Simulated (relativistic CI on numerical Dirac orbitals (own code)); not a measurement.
# Fm XX (Fm¹⁹⁺): levels and lines

Aim: the low levels of Fm¹⁹⁺, their labels and the strongest lines; runs with one setting changed show what the result hangs on.

Method: Dirac-Coulomb-Breit CI, KLI orbitals optimised for each configuration, model QED (radiative potential, 1s self-energy scaled to tabulated hydrogen-like ionisation energies). Code: relativistic CI on numerical Dirac orbitals (own code) version 4.

## (1) What is computed

* ion: Fm¹⁹⁺ (Fm XX)
* nuclear charge: 100
* electrons: 81
* isotope: A = 257
* first configuration typed: [Xe] 4f14 5d10 5f 6s2

Outer shells as boxes (Hund's rule):

first configuration typed
```
[Xe] core
4f [↑↓][↑↓][↑↓][↑↓][↑↓][↑↓][↑↓]
5d [↑↓][↑↓][↑↓][↑↓][↑↓]
5f [↑ ][  ][  ][  ][  ][  ][  ]
6s [↑↓]
```

## (2) Base run

Settings of the run:

```ini
atom Fm  Z=100  charge=19  electrons=81
nucleus A=257  rms_radius_fm=5.8852
hamiltonian dirac-coulomb  breit=on  qed=on  c_scale=1
orbitals kli  potential=per-configuration
slater_scale 1
correlation none
mixing on
configurations
  [Xe] 4f14 5d10 5f 6s2
  [Xe] 4f14 5d10 5f2 6s
  [Xe] 4f14 5d10 6s2 6p
  [Xe] 4f14 5d10 5f 6s 6p
  [Xe] 4f14 5d10 6s 6p2
  [Xe] 4f14 5d10 5f 6s 6d
  [Xe] 4f14 5d10 5g 6s2
  [Xe] 4f14 5d9 5f2 6s2
  [Xe] 4f14 5d10 6s2 6d
  [Xe] 4f14 5d10 5f 6s 6f
  [Xe] 4f14 5d10 5f2 6d
  [Xe] 4f14 5d10 5f 6p 6d
  [Xe] 4f14 5d10 6s2 7s
  [Xe] 4f14 5d10 5f2 5g
  [Xe] 4f14 5d10 5f 6s 6g
  [Xe] 4f14 5d10 6s2 6f
  [Xe] 4f14 5d10 6s 6p 6f
  [Xe] 4f14 5d10 5f 5g 6s
  [Xe] 4f14 5d10 6s 6d2
  [Xe] 4f14 5d10 5f 5g 6p
  [Xe] 4f14 5d10 5f 6s 7s
  [Xe] 4f14 5d10 6s2 7p
  [Xe] 4f14 5d9 5f 5g 6s2
  [Xe] 4f14 5d10 5f3
  [Xe] 4f14 5d9 5f4
  [Xe] 4f14 5d10 5f 6p2
  [Xe] 4f14 5d10 6p3
  [Xe] 4f14 5d10 5g 6p2
  [Xe] 4f14 5d9 5f2 6p2
  [Xe] 4f14 5d10 5f2 6p
  [Xe] 4f14 5d9 5f3 6p
  [Xe] 4f14 5d10 6s 6p 6d
  [Xe] 4f14 5d10 6p2 6d
  [Xe] 4f14 5d10 6p 6d2
  [Xe] 4f14 5d10 5g 6s 6p
  [Xe] 4f14 5d10 5g 6p 6d
end
```

Launch:

```console
> python run_levels.py task.json out
```

task.json lists these runs, among others, and the program works through them in turn.

Main fields of the result record, rounded:

```text
{
  "status": "converged",
  "levels [i, E_cm, J2, conf, term, w_term, jj, w_jj, g, tau_s, breit_cm, qed_cm]": [
    [0, 0, 5, "5d10 5f 6s2", "2F*", 0.9864, "5f5/2", 0.9864, 0.855, "-", 0, 0],
    [1, 25406.889, 7, "5d10 5f 6s2", "2F*", 0.9865, "5f7/2", 0.9865, 1.141, 0.005286, -886, 98.74],
    [2, 94376.72, 1, "5d10 6s2 6p", "2P*", 0.9925, "6p1/2", 0.9925, 0.6641, 0.003897, 5259, 965.3],
    [3, 147255.78, 7, "5d10 5f2 6s", "4H", 0.8827, "5f5/2^2 6s", 0.9556, 0.691, 5.092e-06, -3030, -3204],
    [4, 153857.24, 9, "5d10 5f2 6s", "4H", 0.6529, "5f5/2^2 6s", 0.8576, 0.984, 1.118e-06, -3145, -3195],
    [5, 158659.5, 3, "5d10 5f2 6s", "4F", 0.8394, "5f5/2^2 6s", 0.8617, 0.4619, 1.301e-07, -3001, -3189],
    [6, 163837.48, 5, "5d10 5f2 6s", "4F", 0.6895, "5f5/2^2 6s", 0.7718, 1.042, 1.95e-07, -3083, -3180],
    [7, 172263.01, 11, "5d10 5f2 6s", "4H", 0.9189, "5f5/2 5f7/2 6s", 0.9368, 1.128, 0.004789, -3980, -3109],
    [8, 176428.33, 9, "5d10 5f2 6s", "2G", 0.3076, "5f5/2 5f7/2 6s", 0.9007, 1.116, 1.641e-07, -3801, -3116],
    [9, 177150.33, 7, "5d10 5f2 6s", "4F", 0.8502, "5f5/2 5f7/2 6s", 0.9713, 1.183, 5.778e-07, -3811, -3108],
    [10, 184615.05, 9, "5d10 5f2 6s", "2H", 0.6471, "5f5/2 5f7/2 6s", 0.9112, 1.024, 4.547e-07, -3858, -3116],
    [11, 187226.75, 7, "5d10 5f2 6s", "2G", 0.5567, "5f5/2 5f7/2 6s", 0.8851, 0.9689, 1.393e-07, -3844, -3103],
    [12, 187507.31, 13, "5d10 5f2 6s", "4H", 0.886, "5f7/2^2 6s", 0.5595, 1.213, 0.0107, -4503, -3061],
    [13, 187936.14, 5, "5d10 5f2 6s", "2F", 0.4973, "5f5/2 5f7/2 6s", 0.7904, 1.003, 8.291e-08, -3610, -3129],
    [14, 193880.09, 1, "5d10 5f2 6s", "4P", 0.8339, "5f5/2^2 6s", 0.7585, 2.502, 5.652e-07, -3112, -3167],
    [15, 201292.2, 5, "5d10 5f2 6s", "4P", 0.4733, "5f5/2 5f7/2 6s", 0.9708, 1.282, 4.853e-07, -3799, -3114],
    [16, 201547.52, 3, "5d10 5f2 6s", "4P", 0.5742, "5f5/2 5f7/2 6s", 0.8808, 1.327, 8.679e-08, -3725, -3114],
    [17, 201982.66, 11, "5d10 5f2 6s", "2H", 0.6019, "5f5/2 5f7/2 6s", 0.7705, 1.03, 0.01178, -4182, -3095],
    [18, 205720.4, 9, "5d10 5f2 6s", "2G", 0.4907, "5f7/2^2 6s", 0.9572, 1.194, 1.331e-07, -4693, -3020],
    [19, 209113.38, 3, "5d10 5f2 6s", "4P", 0.3927, "5f5/2 5f7/2 6s", 0.7733, 1.249, 4.741e-08, -3820, -3098],
    [20, 215685.27, 13, "5d10 5f2 6s", "2I", 0.8854, "5f5/2 5f7/2 6s", 0.559, 1.092, 0.003671, -4397, -3074],
    [21, 216432.73, 7, "5d10 5f2 6s", "2F", 0.7104, "5f7/2^2 6s", 0.9114, 1.087, 3.103e-07, -4636, -3028],
    [22, 219363.37, 11, "5d10 5f2 6s", "2I", 0.6299, "5f7/2^2 6s", 0.7146, 0.9845, 0.00247, -4581, -3048],
    [23, 221213.49, 1, "5d10 5f2 6s", "2P", 0.8686, "5f5/2 5f7/2 6s", 0.8609, 0.8857, 3.279e-07, -3592, -3128],
    [24, 225903.44, 5, "5d10 5f2 6s", "4P", 0.3918, "5f7/2^2 6s", 0.8325, 1.286, 1.603e-07, -3647, -2923],
    [25, 230767.23, 5, "5d10 5f 6s 6p", "4G", 0.6007, "5f5/2 6s 6p1/2", 0.8617, 0.7702, 2.121e-09, 1268, -2446],
    [26, 237857.3, 3, "5d10 5f2 6s", "2P", 0.7348, "5f7/2^2 6s", 0.724, 1.202, 6.854e-09, -4146, -3015],
    [27, 246018.66, 7, "5d10 5f 6s 6p", "4G", 0.4678, "5f5/2 6s 6p1/2", 0.9121, 1.016, 3.065e-10, 1997, -2356],
    [28, 253439.31, 3, "5d10 5f 6s 6p", "4F", 0.5147, "5f5/2 6s 6p1/2", 0.91, 0.6463, 3.383e-10, 1721, -2405],
    [29, 255239.52, 5, "5d10 5f 6s 6p", "4D", 0.2342, "5f5/2 6s 6p1/2", 0.8833, 1.086, 2.822e-10, 1875, -2376],
    [30, 260724.37, 7, "5d10 5f 6s 6p", "4D", 0.4125, "5f7/2 6s 6p1/2", 0.9489, 1.249, 1.611e-09, 1270, -2272],
    [31, 269559.11, 1, "5d10 5f2 6s", "2S", 0.8184, "5f7/2^2 6s", 0.8734, 1.949, 2.473e-08, -4151, -3006],
    [32, 276728.86, 9, "5d10 5f 6s 6p", "4G", 0.3444, "5f7/2 6s 6p1/2", 0.9653, 1.198, 2.839e-10, 1103, -2274],
    [33, 281589.14, 5, "5d10 5f 6s 6p", "2F", 0.41, "5f7/2 6s 6p1/2", 0.9032, 1.032, 2.678e-10, 1295, -2276],
    [34, 284344.58, 7, "5d10 5f 6s 6p", "2G", 0.505, "5f7/2 6s 6p1/2", 0.9474, 1.034, 2.308e-10, 1209, -2275],
    [35, 329637.56, 9, "5d10 5f3", "4I*", 0.7452, "5f5/2^3", 0.8959, 0.7782, 9.369e-08, -6127, -6452],
    [36, 349137.05, 11, "5d10 5f3", "4I*", 0.9214, "5f5/2^2 5f7/2", 0.96, 0.9734, 2.076e-07, -6975, -6367],
    [37, 349664, 3, "5d10 5f3", "4F*", 0.4474, "5f5/2^3", 0.8787, 0.7534, 1.139e-08, -5896, -6436],
    [38, 362179.35, 5, "5d10 5f3", "4G*", 0.4277, "5f5/2^3", 0.7269, 0.8201, 3.428e-08, -6152, -6422],
    [39, 362300.71, 9, "5d10 5f3", "2G*", 0.3425, "5f5/2^2 5f7/2", 0.8736, 1.009, 3.452e-08, -6820, -6371],
    [40, 363243.03, 13, "5d10 5f3", "4I*", 0.7838, "5f5/2^2 5f7/2", 0.5765, 1.072, 2.142e-07, -7402, -6331],
    [41, 363442.96, 3, "5d10 6s2 6p", "2P*", 0.9868, "6p3/2", 0.9868, 1.333, 9.117e-08, 2553, 964],
    [42, 364536.07, 1, "5d10 6s 6p2", "4P", 0.5771, "6s 6p1/2^2", 0.9451, 2.206, 1.153e-10, 7085, -1528],
    [43, 367454.67, 3, "5d10 5f3", "4S*", 0.4763, "5f5/2^2 5f7/2", 0.9331, 1.416, 1.744e-08, -6722, -6352],
    [44, 368941.34, 5, "5d10 5f3", "4F*", 0.5204, "5f5/2^2 5f7/2", 0.8729, 0.8856, 1.897e-08, -6694, -6367],
    "... 355 more rows left out ..."
  ],
  "lines, the strongest and those to the lowest levels [upper, lower, type, S_au, A_per_s, branching]": [
    [1, 0, "M1", 3.421, 189.1, 0.9999],
    [117, 1, "E1", 3.495, 1.091e+11, 0.9999],
    [143, 12, "E1", 3.911, 7.806e+10, 0.9982],
    [162, 20, "E1", 3.712, 7.538e+10, 0.999],
    [169, 2, "E1", 2.015, 3.403e+11, 0.7497],
    [188, 25, "E1", 1.976, 1.651e+11, 0.5912],
    [193, 27, "E1", 3.411, 2.223e+11, 0.7815],
    [195, 4, "E1", 1.137, 1.357e+11, 0.333],
    [196, 41, "E1", 3.068, 2.884e+11, 0.9857],
    [199, 32, "E1", 2.251, 1.378e+11, 0.3823],
    [200, 30, "E1", 1.732, 1.425e+11, 0.4146],
    [201, 30, "E1", 1.531, 1.74e+11, 0.4971],
    [202, 32, "E1", 3.685, 1.961e+11, 0.6827],
    [204, 34, "E1", 1.656, 1.054e+11, 0.3852],
    [211, 12, "E1", 1.444, 1.201e+11, 0.4783],
    [211, 102, "E1", 5.423, 9.654e+10, 0.3846],
    [218, 107, "E1", 7.201, 1.074e+11, 0.7562],
    [221, 20, "E1", 1.951, 1.592e+11, 0.5478],
    [226, 22, "E1", 1.315, 1.34e+11, 0.4961],
    [232, 42, "E1", 1.752, 2.941e+11, 0.5891],
    [236, 70, "E1", 2.908, 1.347e+11, 0.8568],
    [241, 110, "E1", 4.979, 1.623e+11, 0.6075],
    [255, 80, "E1", 3.33, 1.309e+11, 0.7937],
    [256, 1, "E1", 0.5016, 1.263e+11, 0.9853],
    [258, 117, "E1", 5.939, 1.579e+11, 0.5923],
    [263, 116, "E1", 3.897, 1.636e+11, 0.6255],
    [269, 86, "E1", 1.877, 7.15e+10, 0.3354],
    [275, 86, "E1", 3.744, 1.289e+11, 0.7159],
    [276, 40, "E1", 1.271, 9.341e+10, 0.4476],
    [306, 48, "E1", 1.559, 1.151e+11, 0.5037],
    [311, 99, "E1", 2.457, 8.574e+10, 0.4716],
    [314, 56, "E1", 1.732, 1.091e+11, 0.5007],
    [328, 143, "E1", 7.586, 6.871e+10, 0.924],
    [337, 66, "E1", 2.034, 1.092e+11, 0.5185],
    [362, 67, "E1", 2.116, 1.367e+11, 0.6185],
    [377, 162, "E1", 6.483, 5.859e+10, 0.7233]
  ],
  "n_levels_all": 6358,
  "total_energy [Ha]": -34663.443517,
  "configurations [conf, odd, states, E_av_cm, breit_Ha, qed_Ha, corr_Ha]": [
    ["5d10 5f 6s2", 1, 14, 32293.4, 51.22, 36.68, "-"],
    ["5d10 5f2 6s", 0, 182, 207299, 51.2, 36.67, "-"],
    ["5d10 6s2 6p", 1, 6, 283101, 51.23, 36.69, "-"],
    ["5d10 5f 6s 6p", 0, 168, 456777, 51.22, 36.67, "-"],
    ["5d10 6s 6p2", 0, 30, 724173, 51.23, 36.68, "-"],
    ["5d10 5f 6s 6d", 1, 280, 977970, 51.21, 36.67, "-"],
    ["5d10 6s2 5g", 0, 18, 1.14281e+06, 51.21, 36.69, "-"],
    ["5d9 5f2 6s2", 0, 910, 1.27545e+06, 51.2, 36.69, "-"],
    ["5d10 6s2 6d", 0, 10, 819609, 51.22, 36.69, "-"],
    ["5d10 5f 6s 6f", 0, 392, 1.47162e+06, 51.2, 36.67, "-"],
    ["5d10 5f2 6d", 0, 910, 1.15384e+06, 51.19, 36.66, "-"],
    ["5d10 5f 6p 6d", 0, 840, 1.42248e+06, 51.21, 36.66, "-"],
    ["5d10 6s2 7s", 0, 2, 1.16668e+06, 51.22, 36.69, "-"],
    ["5d10 5f2 5g", 0, 1638, 1.48452e+06, 51.18, 36.66, "-"],
    "... 22 more rows left out ..."
  ],
  "radial 5d10 5f 6s2 [Ha, bohr]": {"<r^-3>(5f)": 20.763, "<r^1>(5f)": 0.80035, "<r^2>(5f)": 0.72818, "<r^4>(5f)": 0.78792, "<r^6>(5f)": 1.1649, "zeta(5f)": 0.032788},
  "radial 5d10 5f2 6s [Ha, bohr]": {"<r^-3>(5f)": 20.529, "<r^1>(5f)": 0.8036, "<r^2>(5f)": 0.73393, "<r^4>(5f)": 0.80011, "<r^6>(5f)": 1.1915, "F2(5f,5f)": 0.58403, "F4(5f,5f)": 0.39595, "F6(5f,5f)": 0.29697, "zeta(5f)": 0.03221, "<r^1>(6s)": 1.0379, "<r^2>(6s)": 1.1936, "<r^4>(6s)": 1.9019, "G3(5f,6s)": 0.23633},
  "ionisation_energy [eV]": 389.2
}
```

It took 12 s on 1 thread of Arm Neoverse V1, shared host.

The same levels in spectroscopic notation (° marks odd parity):

| level | energy (cm⁻¹) | LS purity (%) | jj purity (%) | radiative lifetime (s) |
| --- | --- | --- | --- | --- |
| 5f 6s2 2F°5/2 | 0.0 | 99 | 99 | - |
| 5f 6s2 2F°7/2 | 25407 | 99 | 99 | 0.0053 |
| 6p 2P°1/2 | 94377 | 99 | 99 | 0.0039 |
| 5f2 6s 4H7/2 | 147256 | 88 | 96 | 5.1e-06 |
| 5f2 6s [5f5/2^2 6s] J=9/2 | 153857 | 65 | 86 | 1.1e-06 |
| 5f2 6s 4F3/2 | 158659 | 84 | 86 | 1.3e-07 |
| 5f2 6s 4F5/2 | 163837 | 69 | 77 | 1.9e-07 |
| 5f2 6s 4H11/2 | 172263 | 92 | 94 | 0.0048 |
| 5f2 6s [5f5/2 5f7/2 6s] J=9/2 | 176428 | 31 | 90 | 1.6e-07 |
| 5f2 6s 4F7/2 | 177150 | 85 | 97 | 5.8e-07 |
| 5f2 6s [5f5/2 5f7/2 6s] J=9/2 (ii) | 184615 | 65 | 91 | 4.5e-07 |
| 5f2 6s [5f5/2 5f7/2 6s] J=7/2 (ii) | 187227 | 56 | 89 | 1.4e-07 |
| 5f2 6s 4H13/2 | 187507 | 89 | 56 | 0.011 |
| 5f2 6s [5f5/2 5f7/2 6s] J=5/2 | 187936 | 50 | 79 | 8.3e-08 |

Where the configurations lie:

| configuration | levels among the lowest 60 | parity | lowest (cm⁻¹) | highest (cm⁻¹) |
| --- | --- | --- | --- | --- |
| 5f 6s2 | 2 | odd | 0.0 | 25407 |
| 6p | 2 | odd | 94377 | 363443 |
| 5f2 6s | 24 | even | 147256 | 269559 |
| 5f 6s 6p | 8 | even | 230767 | 284345 |
| 5f3 | 23 | odd | 329638 | 401957 |
| 6s 6p2 | 1 | even | 364536 | 364536 |

The strongest allowed lines among the lowest 400 of 6358 levels, ranked by gA:

| upper | lower | wavelength (nm) | A (1/s) |
| --- | --- | --- | --- |
| 5f 6s 6d 4H°11/2 | 5f 6s 6p [5f7/2 6s 6p1/2] J=9/2 | 14.69 | 1.96e+11 |
| 5f 6s 6d [5f5/2 6s 6d3/2] J=9/2° | 5f 6s 6p [5f5/2 6s 6p1/2] J=7/2 | 14.59 | 2.22e+11 |
| 5f2 6d 4K15/2 + 2K | 5f2 6p [5f5/2 5f7/2 6p1/2] J=13/2° | 15.43 | 1.29e+11 |
| 5f2 6d 2I13/2 (iii) | 5f3 2K°15/2 | 13.08 | 1.37e+11 |
| 5f 6s 6d 2H°11/2 | 5f2 6s 2I13/2 | 12.74 | 1.59e+11 |
| 5f 6p2 [5f7/2 6p3/2^2] J=11/2° | 5f 6s 6p 2G9/2 (ii) | 18.52 | 1.58e+11 |
| 5f2 6d [5f5/2 5f7/2 6d3/2] J=13/2 | 5f2 6p [5f5/2 5f7/2 6p1/2] J=11/2° | 15.44 | 1.31e+11 |
| 5f2 6d 2K15/2 | 5f3 2L°17/2 | 13.31 | 1.09e+11 |
| 5f 6p2 [5f5/2 6p3/2^2] J=9/2° | 5f 6s 6p [5f5/2 6s 6p3/2] J=7/2 (ii) | 18.39 | 1.62e+11 |
| 5f2 6d [5f5/2^2 6d3/2] J=11/2 | 5f2 6p [5f5/2^2 6p1/2] J=9/2° | 15.39 | 1.35e+11 |

## (3) Slater integrals scaled by 0.9

Changes to the settings of step 2:

```diff
@@ -4,3 +4,3 @@
 orbitals kli  potential=per-configuration
-slater_scale 1
+slater_scale 0.9
 correlation none
```

Main fields:

```text
{
  "status": "converged",
  "levels [i, E_cm, J2, conf, term, w_term, w_jj]": [
    [0, 0, 5, "5d10 5f 6s2", "2F*", 0.9886, 0.9886],
    [1, 25383.334, 7, "5d10 5f 6s2", "2F*", 0.9887, 0.9887],
    [2, 92637.895, 1, "5d10 6s2 6p", "2P*", 0.9938, 0.9938],
    [3, 148415.97, 7, "5d10 5f2 6s", "4H", 0.8762, 0.9612],
    [4, 154606, 9, "5d10 5f2 6s", "4H", 0.6231, 0.88],
    [5, 159002.04, 3, "5d10 5f2 6s", "4F", 0.8282, 0.8762],
    [6, 163871.97, 5, "5d10 5f2 6s", "4F", 0.6545, 0.8061],
    [7, 173443.66, 11, "5d10 5f2 6s", "4H", 0.9125, 0.944],
    [8, 176958.85, 9, "5d10 5f2 6s", "4H", 0.3065, 0.9153],
    [9, 177785.97, 7, "5d10 5f2 6s", "4F", 0.8464, 0.9756],
    [10, 184464.9, 9, "5d10 5f2 6s", "2H", 0.629, 0.9271],
    [11, 187015.6, 7, "5d10 5f2 6s", "2G", 0.5361, 0.9013],
    "... 388 more rows left out ..."
  ],
  "n_levels_all": 6358,
  "total_energy [Ha]": -34663.429167,
  "configurations [conf, odd, states, E_av_cm, breit_Ha, qed_Ha, corr_Ha]": [
    ["5d10 5f 6s2", 1, 14, 29144.1, 51.22, 36.68, "-"],
    ["5d10 5f2 6s", 0, 182, 204150, 51.2, 36.67, "-"],
    ["5d10 6s2 6p", 1, 6, 279952, 51.23, 36.69, "-"],
    ["5d10 5f 6s 6p", 0, 168, 453628, 51.22, 36.67, "-"],
    ["5d10 6s 6p2", 0, 30, 721024, 51.23, 36.68, "-"],
    ["5d10 5f 6s 6d", 1, 280, 974821, 51.21, 36.67, "-"],
    ["5d10 6s2 5g", 0, 18, 1.13966e+06, 51.21, 36.69, "-"],
    ["5d9 5f2 6s2", 0, 910, 1.2723e+06, 51.2, 36.69, "-"],
    ["5d10 6s2 6d", 0, 10, 816459, 51.22, 36.69, "-"],
    ["5d10 5f 6s 6f", 0, 392, 1.46848e+06, 51.2, 36.67, "-"],
    ["5d10 5f2 6d", 0, 910, 1.15069e+06, 51.19, 36.66, "-"],
    ["5d10 5f 6p 6d", 0, 840, 1.41933e+06, 51.21, 36.66, "-"],
    ["5d10 6s2 7s", 0, 2, 1.16353e+06, 51.22, 36.69, "-"],
    ["5d10 5f2 5g", 0, 1638, 1.48137e+06, 51.18, 36.66, "-"],
    "... 22 more rows left out ..."
  ],
  "ionisation_energy [eV]": 389.2
}
```

Wall time 12 s (1 thread of Arm Neoverse V1, shared host).

How the levels moved (cm⁻¹, from the main run's lowest level): (levels that can't be paired are left out)

| level | main run | shift |
| --- | --- | --- |
| 5f 6s2 2F°7/2 | 25407 | -23.6 |
| 6p 2P°1/2 | 94377 | -1738.8 |
| 5f2 6s 4H7/2 | 147256 | +1160.2 |
| 5f2 6s [5f5/2^2 6s] J=9/2 | 153857 | +748.8 |
| 5f2 6s 4F3/2 | 158659 | +342.5 |
| 5f2 6s 4F5/2 | 163837 | +34.5 |
| 5f2 6s 4H11/2 | 172263 | +1180.7 |
| 5f2 6s 4F7/2 | 177150 | +635.6 |
| 5f2 6s [5f5/2 5f7/2 6s] J=9/2 (ii) | 184615 | -150.1 |
| 5f2 6s [5f5/2 5f7/2 6s] J=7/2 (ii) | 187227 | -211.1 |
| 5f2 6s 4H13/2 | 187507 | +861.0 |

[end of part 1 of 2]
